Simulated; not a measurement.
# GdBi (Fm-3m): seeking the equilibrium cell, part 2 of 2

Aim: the volume at which the pressure of GdBi (Fm-3m) vanishes.

DFT PBE+U (U_eff = 6 eV on Gd 4f), scalar-relativistic, plane waves, PAW. Earlier steps stand in the parts before.

### 4 A new volume, run 3

The input, input.yaml:

```yaml
crystal:
  lattice:
    - [0.0, 3.1984019428, 3.1984019428]
    - [3.1984019428, 0.0, 3.1984019428]
    - [3.1984019428, 3.1984019428, 0.0]
  atoms:
    - { symbol: Gd, position: [0.0, 0.0, 0.0], spin: 7.77 }
    - { symbol: Bi, position: [0.5, 0.5, 0.5] }
basis:
  ecutwfc: 420
  ecutrho_ratio: 4
kpoints:
  mp_grid: { grid: [8, 8, 8] }
hamiltonian:
  xc: pbe
  hubbard:
    sites:
      - { species: Gd, l: f, u_eff: 6.0, starting_ns: start.occupation_matrices }
    ns_hold: { iters: 6 }
scf:
  occupations: { method: gaussian, width: 0.05 }
  lower_state_search: "off"
output:
  forces: true
  stress: true
  eigenvalues: true
  populations: true
  hubbard: { sites: [{ species: Gd, l: f }] }
magnetization:
  spin_polarized: true
```

The open shells start from the occupation matrices of the run at the neighbouring geometry (file start.occupation_matrices).

Command:

```bash
dft run input.yaml --threads 8 --pin off --max-ram 22528MiB --backend cpu --events-out ev --progress --plain --runs-dir out
```

Output:

```text
Warning: RAYON_NUM_THREADS=8 ignored (pool sized by the plan → 8); use --threads N
Gd: projections on atomic orbitals take those of the free atom [Kr 4d10] 4f7 5s2 5p6 5d1 6s2, of charge +0.00 (hamiltonian.pseudopotentials.projection_atoms); the dataset's partial waves leave at most 2.5e-4 of an orbital's norm unspanned inside its sphere
Bi: projections on atomic orbitals take those of the free atom [Xe 4f14] 5d10 6s2 6p3, of charge +0.00 (hamiltonian.pseudopotentials.projection_atoms); the dataset's partial waves leave at most 4.7e-5 of an orbital's norm unspanned inside its sphere
hamiltonian.hubbard.sites[].starting_ns: atoms 0 take their starting occupation matrices from start.occupation_matrices, whose run converged (SHA-256 )
Engine: dft, x86_64-unknown-linux-gnu
Pseudopotentials: kind: paw
Pseudopotential: Gd, paw, valence charge 18, recommended cutoff 420 eV (normal), Gd.paw
Pseudopotential: Bi, paw, valence charge 15, recommended cutoff 420 eV (normal), Bi.paw
Functional definition: PBE
  parameter kappa = 0.804
  parameter beta = 0.06672455060314922
  exchange = pbe_x(kappa = kappa, mu = beta*pi^2/3)
  correlation = pbe_c(beta = beta)
Crystal: 2 atoms, lattice volume = 65.438 Å³
Basis set: ecut = 420 eV, 1243 PW (Γ), exchange–correlation on 64×64×64 points (8 copies of the dense FFT grid, shifted against one another)
Bands: 25, of which v1, the nominal top of the filled ones, is band 17 counted from 1 (16 counted from 0)
Symmetry: 48 space group operations
Space group: Fm-3m (ITA 225), of the structure as read, at distance tolerance 4.0e-5 Å
Magnetic group: BNS 225.116 (UNI 1618), of the structure as read, at distance tolerance 4.0e-5 Å
k-points: 29 of 512
Non-local potential: Gd, projectors of the file, l = 0: 3, l = 1: 2, l = 2: 2, l = 3: 3
Non-local potential: Bi, projectors of the file, l = 0: 2, l = 1: 2, l = 2: 2, l = 3: 2
PAW form: soft (Blöchl's): semilocal exchange-correlation on the pseudo side does not see the compensation charge
PAW one-centre angular grid: Gd, 590 points (default); XC on 64 Gauss nodes
PAW one-centre angular grid: Bi, 590 points (default); XC on 64 Gauss nodes
Initial density: superposition of atomic densities (chi_scale 0.1, normalization cell, long waves kept (reshape's long-wave potential 0.00 eV rms))
Starting moments: Σ|m| = 7.77 μB on 1 of 2 sites
Initial wavefunctions: pseudopotential atomic-orbital guess
Functional: x = pbe(κ = 0.804, μ = 0.2195149727645171), c = pbe(β = 0.06672455060314922)
iter 1 solved again at ethr=2.96e-3 eV; its pass at ethr=3.10e-3 eV (dr2=9.76e-1 eV) is discarded
SCF iter   1: F=—  HF=-21727.448246 eV  |F-HF|=—  |Δ(HF+E_count)|=         —  Δρ=1.88e-1 (↑1.64e-1 ↓1.88e-1)  dr2=9.81e-1  dr2_m=1.84e1  M=7.257 μB ∫|m|=7.591 μB  β_m=1.00  ethr=2.96e-3  ⟨swp⟩=1.0  Hψ=7653  notcnv=0
preconditioner: auto → none  [insulator: Δε(μ)=0.085 eV  Ē_g=15.995 eV  σ=0.050 eV  W_gap=0.52  n_scr=14 (ndim 8)  ℏωp=25.6 eV  f_vac=0.000  D(μ)=0.81/eV (n_scr^D=0)  ε∞_Penn≈3.6]
SCF iter   2: F=—  HF=-21724.243850 eV  |F-HF|=—  |Δ(HF+E_count)|=    3.20e0  Δρ=2.25e-2 (↑1.09e-2 ↓2.25e-2)  dr2=1.94e-1  dr2_m=1.07e-1  M=7.042 μB ∫|m|=7.326 μB  β_m=0.30  ethr=2.96e-3  ⟨swp⟩=2.5  Hψ=2971  notcnv=0
SCF iter   3: F=—  HF=-21727.632258 eV  |F-HF|=—  |Δ(HF+E_count)|=    3.39e0  Δρ=1.16e-2 (↑8.95e-3 ↓1.16e-2)  dr2=3.01e-2  dr2_m=5.01e-2  M=7.032 μB ∫|m|=7.297 μB  β_m=0.30  ethr=5.88e-4  ⟨swp⟩=2.0  Hψ=3104  notcnv=0  defer=28
SCF iter   4: F=—  HF=-21729.133520 eV  |F-HF|=—  |Δ(HF+E_count)|=    1.50e0  Δρ=6.99e-3 (↑5.48e-3 ↓6.99e-3)  dr2=6.93e-3  dr2_m=2.08e-2  M=7.034 μB ∫|m|=7.282 μB  β_m=0.30  ethr=9.13e-5  ⟨swp⟩=2.5  Hψ=3067  notcnv=0  defer=28
SCF iter   5: F=—  HF=-21729.811177 eV  |F-HF|=—  |Δ(HF+E_count)|=   6.78e-1  Δρ=4.40e-3 (↑3.64e-3 ↓4.40e-3)  dr2=5.63e-4  dr2_m=9.60e-3  M=7.034 μB ∫|m|=7.270 μB  β_m=0.30  ethr=2.10e-5  ⟨swp⟩=2.5  Hψ=3031  notcnv=0  defer=28
SCF iter   6: F=—  HF=-21730.125536 eV  |F-HF|=—  |Δ(HF+E_count)|=   3.14e-1  Δρ=2.87e-3 (↑2.87e-3 ↓2.58e-3)  dr2=7.31e-5  dr2_m=4.43e-3  M=7.032 μB ∫|m|=7.260 μB  β_m=0.30  ethr=1.71e-6  ⟨swp⟩=2.4  Hψ=2825  notcnv=0  defer=29
Mixer restart at iter 6: flushing history
spin-set hold released at iteration 6 (site moments contracting): the magnetisation degrees of freedom join the quasi-Newton model from the next iteration; the mixer history was flushed
SCF iter   7: F=—  HF=-21730.278270 eV  |F-HF|=—  |Δ(HF+E_count)|=   1.53e-1  Δρ=1.84e-3 (↑1.84e-3 ↓1.60e-3)  dr2=3.03e-5  dr2_m=1.77e-3  M=7.031 μB ∫|m|=7.251 μB  β_m=0.30  ethr=2.21e-7  ⟨swp⟩=3.0  Hψ=3322  notcnv=0  defer=29
Mixer restart at iter 7: flushing history
SCF iter   8: F=—  HF=-21730.429401 eV  |F-HF|=—  |Δ(HF+E_count)|=         —  Δρ=9.03e-4 (↑9.03e-4 ↓6.56e-4)  dr2=5.68e-5  dr2_m=3.63e-4  M=7.027 μB ∫|m|=7.230 μB  β_m=0.30  ethr=9.17e-8  ⟨swp⟩=3.4  Hψ=3986  notcnv=0  defer=31
SCF iter   9: F=—  HF=-21730.429464 eV  |F-HF|=—  |Δ(HF+E_count)|=   6.32e-5  Δρ=6.59e-4 (↑6.59e-4 ↓4.79e-4)  dr2=2.28e-5  dr2_m=1.94e-4  M=7.027 μB ∫|m|=7.228 μB  β_m=0.63  ethr=9.17e-8  ⟨swp⟩=2.0  Hψ=2388  notcnv=0  defer=31
SCF iter  10: F=—  HF=-21730.429563 eV  |F-HF|=—  |Δ(HF+E_count)|=   9.89e-5  Δρ=5.51e-5 (↑5.51e-5 ↓4.42e-5)  dr2=2.22e-6  dr2_m=1.30e-6  M=7.026 μB ∫|m|=7.224 μB  β_m=0.63  ethr=6.91e-8  ⟨swp⟩=2.1  Hψ=2384  notcnv=0  defer=31
SCF iter  11: F=—  HF=-21730.429565 eV  |F-HF|=—  |Δ(HF+E_count)|=   2.07e-6  Δρ=2.42e-5 (↑1.53e-5 ↓2.42e-5)  dr2=7.35e-7  dr2_m=1.73e-7  M=7.026 μB ∫|m|=7.224 μB  β_m=0.57  ethr=6.73e-9  ⟨swp⟩=2.3  Hψ=2258  notcnv=0  defer=31
SCF iter  12: F=-21730.429566 eV  HF=-21730.429566 eV  |F-HF|=2.55e-7  |Δ(HF+E_count)|=   2.51e-7  Δρ=1.21e-5 (↑1.21e-5 ↓1.08e-5)  dr2=1.34e-8  dr2_m=7.74e-8  M=7.026 μB ∫|m|=7.223 μB  ethr=3.03e-10  ⟨swp⟩=6.2  Hψ=7276  notcnv=0
SCF 1 converged in 12 iterations: F = -21730.429566 eV  dr2 = 1.34e-8
SCF converged after 12 iterations
Magnetization: 7.0264 μB (20.0132 up, 12.9868 down)
Absolute magnetization: 7.2250 μB (∫|ρ↑−ρ↓|, with the PAW one-centre terms)
Spin contamination: 0.0176 ħ² per cell (⟨S²⟩ above its minimum at these occupations)
Per-site moments (μB) at R_I (Å): [(7.0690574003138, 1.3193408014049999), (-0.07573278802711704, 1.3193408014049999)]
Free energy (F): -21730.429566 eV
Harris-Foulkes:  -21730.429566 eV  (|F-HF|=2.55e-7)
Internal energy: -21730.428710 eV  (E = F + TS)
E sigma→0 (E₀):  -21730.429138 eV
Entropy (-TS):   -0.000856 eV (-0.428 meV/atom)
Fermi energy:    11.441447 eV
--- Per-component energies (eV) ---
  E_band       = -156.008588
  E_kinetic    = 707.713715
  E_local      = -3678.484011  (includes V_loc(G=0)·N_el)
  E_nonlocal   = 842.601482
  E_hartree    = 1389.245237
  E_xc         = -384.828317
  E_vxc        = -397.829100  (∫ρ·V_xc dr)
  E_hubbard    = 0.071633  (on-site DFT+U / exact-exchange correction)
  E_vhub       = -20.914972  (the Hubbard potential's part of the band-sum identity)
  E_paw        = -17111.350281  (= ΣΔE_a)
  E_vpaw       = -387.590544  (= ΣTr[D̂ρ^β])
  E_aug_tail   = -0.000439  (compensation charges beyond the density's cutoff)
  E_ewald      = -3495.397729
  E_smearing   = -0.000856  (= −TS)
  E_closure    = -0.000000  (closes the sum)
  Σ components = -21730.429566   (vs F -21730.429566, Δ=0.00e0)
--- Specified on-site occupations, and those of the state reported ---
  electrons in the specified blocks: 7.0194 specified, 7.0194 found
  site 0 (l=f) ↓: largest change of an orbital's occupation 0.0000; electrons 0.0217 specified, 0.0217 found; spectral distance 0.0000
  site 0 (l=f) ↑: largest change of an orbital's occupation 0.0000; electrons 6.9977 specified, 6.9977 found; spectral distance 0.0000
--- Forces (eV/Å), atoms counted from 1 ---
  atom   1  Gd    -0.00000000     0.00000000     0.00000000
  atom   2  Bi     0.00000000    -0.00000000     0.00000000
  max |Σ_I F_I| component: 1.83e-28 eV/Å
--- Stress (GPa, compression-positive) ---
        0.036300      -0.000000       0.000000
        0.000000       0.036300       0.000000
        0.000000      -0.000000       0.036300
  P = ⅓ Tr σ = 0.0363 GPa (0.363 kbar)
--- Band table (eV; the first three rows and the last of 58) ---
  k-point 0 ↑: bands = ["-34.5168", "-11.8159", "-11.8159", "-11.8159", "-10.4941", "-10.4941", "-10.4404", "-10.4404", "-10.4404", "0.4174", "2.7497", "2.7573", "2.7573", "2.7573", "2.7825", "2.7825", "2.7825", "12.2090", "12.2090", "12.2090", "12.3706", "12.3706", "12.3706", "12.8583", "12.8583"]
  k-point 1 ↑: bands = ["-34.5164", "-11.8301", "-11.8290", "-11.8290", "-10.4792", "-10.4792", "-10.4388", "-10.4388", "-10.4384", "0.5414", "2.7519", "2.7609", "2.7609", "2.7634", "2.7800", "2.7800", "2.7827", "10.6521", "11.2788", "11.2788", "12.4542", "12.4542", "12.5641", "14.0938", "14.0938"]
  k-point 2 ↑: bands = ["-34.5155", "-11.8641", "-11.8595", "-11.8595", "-10.4463", "-10.4463", "-10.4334", "-10.4330", "-10.4330", "0.8635", "2.7569", "2.7690", "2.7690", "2.7747", "2.7747", "2.7831", "2.7872", "8.9770", "10.3480", "10.3480", "12.7632", "12.8736", "12.8736", "15.6830", "15.6830"]
  k-point 28 ↓: bands = ["-31.4015", "-10.5897", "-10.5055", "-10.4574", "-10.4574", "-10.4425", "-9.6042", "-9.6042", "-9.4890", "1.3312", "9.3214", "9.3489", "9.3489", "13.6336", "13.6336", "14.0192", "14.0192", "14.0370", "14.0735", "14.0817", "14.4491", "14.4491", "14.5789", "15.3717", "15.6159"]
Occupation matrices written to <dir>
--- Löwdin populations: 2 sites ---
  site symbol       q [e]    m [muB]
     0     Gd     17.5277     7.1642
     1     Bi     15.4307    -0.1399
  spilling = 0.001259 (of n_electrons = 33.000000)
--- Occupation matrices: 1 shell (run DFT+U table (all-electron-ortho-atomic); ε = 3.35e-4) ---
  Gd0 f_4F: site group Oh (m-3m)
  Gd0 f_4F up     Tr n = 6.9977  λ = 1.000 1.000 1.000 1.000 1.000 1.000 1.000  [7× z3 0.14 (T1u 0.43) T1u(0.43)]
  Gd0 f_4F dn     Tr n = 0.0217  λ = 0.000 0.002 0.002 0.002 0.005 0.005 0.005  [xyz 1.00 (A2u 1.00) A2u(1.00) | 3× z(x2-y2) 0.33 (T2u 1.00) T2u(1.00) | 3× z3 0.33 (T1u 1.00) T1u(1.00)]
  specified occupation → Gd0 f_4F up: matrix, ‖Δ‖_F = 0.0000, Tr Δ = -0.0000, displaced = 0.0000, d_λ = 0.0000; orbital distance = 0.0000
  specified occupation → Gd0 f_4F dn: matrix, ‖Δ‖_F = 0.0000, Tr Δ = +0.0000, displaced = 0.0000, d_λ = 0.0000; orbital distance = 0.0000
  Tr n, λ and their labels are of the run-group-symmetrised matrices; stabiliser: 48 of 96 elements of G0×{1,Θ} (closed), max defect 3.9e-15 at τ = 7.1e-5
```

It took 2.7 s on 8 threads of Intel Xeon at 2.70GHz, shared host; peak memory 0.56 GiB.

Result: volume 32.719 Å³/atom, pressure 0.04 GPa, no gap, moments in the atoms' spheres Gd 7.07; Bi -0.08 μB.

### 5 The runs together

```
run  functional  volume (Å³/atom)  pressure (GPa)  energy from the first of its functional (meV/atom)  k mesh
  1         PBE            32.589            0.36                                                 0.0   4×4×4
  2         PBE            32.589            0.24                                               -21.7   8×8×8
  3         PBE            32.719            0.04                                               -21.8   8×8×8
```

### 6 What came out

What follows sums up all 2 parts. Changes of volume or cell count from the first structure of part 1.

```
              quantity                                                                      value
                volume                                                             32.719 Å³/atom
              pressure                                                                   0.04 GPa
     conventional cell  a = 6.397 Å, b = 6.397 Å, c = 6.397 Å, α = 90.00°, β = 90.00°, γ = 90.00°
       gap on the mesh                                                               none (metal)
moments in the spheres                                                       Gd 7.07; Bi -0.08 μB
```

The volume went from 32.59 to 32.72 Å³/atom (+0.4 %), where 0.04 GPa is left. Only the order of the starting moments is followed; others weren't tried in this session. With a Hubbard U or exact exchange the result depends on the state in which the open shell ends, and a lower one can't be excluded. Spin–orbit coupling is left out, though the cell holds Bi; in elements this heavy it can shift levels and gaps by tenths of an eV.
